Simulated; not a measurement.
# C₂H₇NSi: single points with varied inputs, part 2 of 2

Gaussian basis; the settings change from run to run. Earlier steps stand in the parts before.

### Step 9. LC-wPBE/ANO-RCC-VTZP

This run has multiplicity 3, relativity set to none, high accuracy.

Input file in.yaml:

```yaml
crystal:
  periodic: [false, false, false]
  atoms:
    - {symbol: C, position_ang: [-0.277494, 1.219663, -0.840191]}
    - {symbol: N, position_ang: [-0.345906, -0.138011, -0.378352]}
    - {symbol: C, position_ang: [-0.513173, -0.437088, 1.057811]}
    - {symbol: Si, position_ang: [0.784475, -1.322363, 0.109847]}
    - {symbol: H, position_ang: [-1.268952, 1.684081, -0.807520]}
    - {symbol: H, position_ang: [0.066945, 1.239144, -1.876566]}
    - {symbol: H, position_ang: [0.403742, 1.844812, -0.242468]}
    - {symbol: H, position_ang: [-0.163034, 0.335303, 1.750177]}
    - {symbol: H, position_ang: [-1.473692, -0.861358, 1.344821]}
    - {symbol: H, position_ang: [2.194656, -0.946635, 0.378610]}
    - {symbol: H, position_ang: [0.657634, -2.674746, -0.475567]}
basis:
  gaussian: {orbitals: ANO-RCC-VTZP}
magnetization: {spin_polarized: true, initial_magnetization: 2}
hamiltonian: {xc: {name: LC-wPBE}, pseudopotentials: {relativity: none}}
accuracy: high
output: {forces: true}
```

Command:

```console
$ dft run in.yaml --threads 2 --pin off --events-out ev --progress --plain --max-ram 4352MiB
```

Standard output:

```text
Functional definition: LC-wPBE
  name "LC-wPBE"
  cite "Vydrov & Scuseria, J. Chem. Phys. 125, 234109 (2006) doi:10.1063/1.2409292"
  cite "Heyd & Scuseria, J. Chem. Phys. 120, 7274 (2004) doi:10.1063/1.1668634"
  cite "Ernzerhof & Perdew, J. Chem. Phys. 109, 3313 (1998) doi:10.1063/1.476928"
  cite "Perdew, Burke & Ernzerhof, Phys. Rev. Lett. 77, 3865 (1996) doi:10.1103/PhysRevLett.77.3865"
  parent pbe
  parameter omega = 0.4/bohr
  exchange = pbe_x_sr(omega) + exact_x_lr(omega)
  correlation = pbe_c
4259 factors; integrals over basis functions are off by at most 3.7e-9 eV
937 factors; integrals over basis functions are off by at most 1.7e-9 eV
mean field evaluation 1: about -11540.2120 eV, gradient 2.5e1 eV
mean field evaluation 2: about -11541.9227 eV, gradient 1.8e1 eV
mean field evaluation 4: about -11543.4165 eV, gradient 2.1e0 eV
mean field evaluation 8: about -11543.4704 eV, gradient 3.3e-1 eV
mean field evaluation 16: about -11543.4768 eV, gradient 1.6e-2 eV
mean field evaluation 32: about -11543.4769 eV, gradient 5.1e-6 eV
mean field -11543.47687527 eV, -424.2149507166 hartree, gradient 8.4e-8 eV, S^2 2.013106; 2 other end points of the search recorded, 0 dependent functions left out
the calculation of the forces begins
reference -11543.47687527 eV, -424.2149507166 hartree; 21, 19 occupied and 201, 203 virtual orbitals, 4259 factors
WARN: the results are in doubt because the basis set is contracted for relativity, which is off
Total energy: -11543.47687527 eV, -424.2149507166 hartree
Atom 0 at    -0.277494     1.219663    -0.840191 Å, force     0.070113     0.142286    -0.446499 eV/Å
Atom 1 at    -0.345906    -0.138011    -0.378352 Å, force    -2.328156     2.893450     1.006619 eV/Å
Atom 2 at    -0.513173    -0.437088     1.057811 Å, force    -1.200505     1.948615    -0.156477 eV/Å
Atom 3 at     0.784475    -1.322363     0.109847 Å, force     4.403200    -4.605410    -0.421738 eV/Å
Atom 4 at    -1.268952     1.684081    -0.807520 Å, force     0.069912    -0.151207     0.185277 eV/Å
Atom 5 at     0.066945     1.239144    -1.876566 Å, force     0.054583    -0.077899     0.161860 eV/Å
Atom 6 at     0.403742     1.844812    -0.242468 Å, force    -0.114627    -0.310874     0.050554 eV/Å
Atom 7 at    -0.163034     0.335303     1.750177 Å, force    -0.512498     0.278993    -0.313707 eV/Å
Atom 8 at    -1.473692    -0.861358     1.344821 Å, force     0.251527    -0.625025    -0.094959 eV/Å
Atom 9 at     2.194656    -0.946635     0.378610 Å, force    -0.316680     0.250534    -0.082136 eV/Å
Atom 10 at     0.657634    -2.674746    -0.475567 Å, force    -0.376870     0.256537     0.111207 eV/Å
Dipole moment:    -0.590778     0.808928     0.024684 e Å
In doubt: the basis set is contracted for relativity, which is off
```

Run time: 5 min. Hardware: 2 threads of Intel Xeon at 2.80GHz, shared host; peak memory 2 GiB.

Largest force 6.386 eV/Å, dipole 4.81 D, ⟨S²⟩ 2.013. The log holds a warning on this run.

### Step 10. wB97X-V/cc-pVTZ-DK

Options: a grid of angular degree 11, high accuracy.

Edit in.yaml of step 9 so:

```diff
@@ -15,5 +15,4 @@
 basis:
-  gaussian: {orbitals: ANO-RCC-VTZP}
-magnetization: {spin_polarized: true, initial_magnetization: 2}
-hamiltonian: {xc: {name: LC-wPBE}, pseudopotentials: {relativity: none}}
+  gaussian: {orbitals: cc-pVTZ-DK, final_grid: {core_spheres: 5, valence_spheres: 4, degree: 11}}
+hamiltonian: {xc: {name: wB97X-V}}
 accuracy: high
```

The command is unchanged.

Standard output:

```text
Functional definition: wB97X-V
  name "wB97X-V"
  cite "Mardirossian & Head-Gordon, Phys. Chem. Chem. Phys. 16, 9904 (2014) doi:10.1039/C3CP54374A"
  cite "Becke, J. Chem. Phys. 107, 8554 (1997) doi:10.1063/1.475007"
  cite "Vydrov & Van Voorhis, J. Chem. Phys. 133, 244103 (2010) doi:10.1063/1.3521275"
  parameter omega = 0.3/bohr
  parameter cx = 0.167
  parameter cx1 = 0.603
  parameter cx2 = 1.194
  parameter css0 = 0.556
  parameter css1 = -0.257
  parameter cos0 = 1.219
  parameter cos1 = -1.850
  parameter b = 6.0
  parameter c = 0.01
  exchange = spin_sum(e_x_unif_sr(omega)*poly(b97_u_x, 1 - cx, cx1, cx2)) + cx*exact_x_sr(omega) + exact_x_lr(omega)
  correlation = spin_sum(e_c_pw_same_spin*poly(b97_u_same, css0, css1))
      + integral(e_c_pw_opposite_spin*poly(b97_u_opposite, cos0, cos1)) + vv10(b, c)
4005 factors; integrals over basis functions are off by at most 3.4e-9 eV
484 factors; integrals over basis functions are off by at most 2.5e-9 eV
mean field evaluation 1: about -11567.0076 eV, gradient 4.6e1 eV
mean field evaluation 2: about -11566.9395 eV, gradient 4.8e1 eV
mean field evaluation 4: about -11571.7761 eV, gradient 2.2e0 eV
mean field evaluation 8: about -11571.8980 eV, gradient 1.5e-1 eV
mean field evaluation 16: about -11571.8981 eV, gradient 9.2e-5 eV
mean field -11571.89808435 eV, -425.2594108858 hartree, gradient 4.3e-8 eV, S^2 0.000000; 0 other end points of the search recorded, 0 dependent functions left out
the calculation of the forces begins
reference -11571.89808400 eV, -425.2594108729 hartree; 20, 20 occupied and 202, 202 virtual orbitals, 4005 factors
Total energy: -11571.89808400 eV, -425.2594108729 hartree
Relativity: scalar
Atom 0 at    -0.277494     1.219663    -0.840191 Å, force     0.002849     0.251469    -0.115335 eV/Å
Atom 1 at    -0.345906    -0.138011    -0.378352 Å, force    -0.146014    -0.036114    -0.160694 eV/Å
Atom 2 at    -0.513173    -0.437088     1.057811 Å, force    -0.079744    -0.063785     0.238678 eV/Å
Atom 3 at     0.784475    -1.322363     0.109847 Å, force     0.186570    -0.188579    -0.017442 eV/Å
Atom 4 at    -1.268952     1.684081    -0.807520 Å, force    -0.035318    -0.025010    -0.015023 eV/Å
Atom 5 at     0.066945     1.239144    -1.876566 Å, force     0.025895     0.002788    -0.004438 eV/Å
Atom 6 at     0.403742     1.844812    -0.242468 Å, force     0.014259     0.005827     0.051185 eV/Å
Atom 7 at    -0.163034     0.335303     1.750177 Å, force     0.038238     0.015820     0.007692 eV/Å
Atom 8 at    -1.473692    -0.861358     1.344821 Å, force    -0.020950     0.034120    -0.006502 eV/Å
Atom 9 at     2.194656    -0.946635     0.378610 Å, force     0.005111     0.000756    -0.007649 eV/Å
Atom 10 at     0.657634    -2.674746    -0.475567 Å, force     0.009104     0.002707     0.029528 eV/Å
Dipole moment:     0.145095     0.048049     0.037303 e Å
```

Run time: 38 s. Hardware: 2 threads of Intel Xeon at 2.80GHz, shared host; peak memory 1.6 GiB.

Largest force 0.277 eV/Å, dipole 0.76 D.

### Step 11. The runs in one table

| level | charge | multiplicity | geometry | functions | energy (eV) | time |
| --- | --- | --- | --- | --- | --- | --- |
| PBE0/cc-pVTZ-DK | 0 | 1 | shaken | 222 | -11544.643 | 3.2 s |
| B2PLYP/cc-pVTZ | 0 | 1 | relaxed | 222 | -11549.485 | 26 s |
| B3LYP5/pcseg-2 | 0 | 1 | shaken | 222 | -11547.540 | 4.4 s |
| PBE-QIDH/def2-TZVPP | 0 | 1 | relaxed, point charge | 233 | -11545.611 | 6 s |
| HF/def2-TZVPD | 0 | 1 | relaxed | 217 | -11515.880 | 1.2 s |
| SPW92/cc-pVTZ | 0 | 1 | relaxed | 222 | -11491.588 | 1.6 s |
| r2SCAN0/def2-mTZVP | 0 | 1 | relaxed | 100 | -11568.334 | 1.4 s |
| LC-wPBE/ANO-RCC-VTZP | 0 | 3 | relaxed | 222 | -11543.477 | 5 min |
| wB97X-V/cc-pVTZ-DK | 0 | 1 | relaxed | 222 | -11571.898 | 38 s |

### Step 12. Summary of results

What follows sums up all 2 parts.

| quantity | value |
| --- | --- |
| runs | 9 |
| quickest | HF/def2-TZVPD, 1.2 s |
| slowest | LC-wPBE/ANO-RCC-VTZP, 5 min |
| spread of total energies, same state and geometry | 80.3 eV |
| dipole, same state and geometry | 0.64 to 0.76 D |

In words: Run time spans a factor of 248, from HF/def2-TZVPD to LC-wPBE/ANO-RCC-VTZP. The jobs differ in tasks and options as well as level. The totals spread over 80 eV; they can't be compared across methods or bases. Some of these runs are scalar-relativistic and others not, which shifts the totals of all-electron atoms past neon by eV; core potentials, where a basis has them, take the core out of the total altogether. At the PBE0-D4/def2-TZVP geometry and in the same state, runs without warnings or point charges leave forces up to 0.61 eV/Å (SPW92/cc-pVTZ), against 22.4 eV/Å where the atoms were moved.
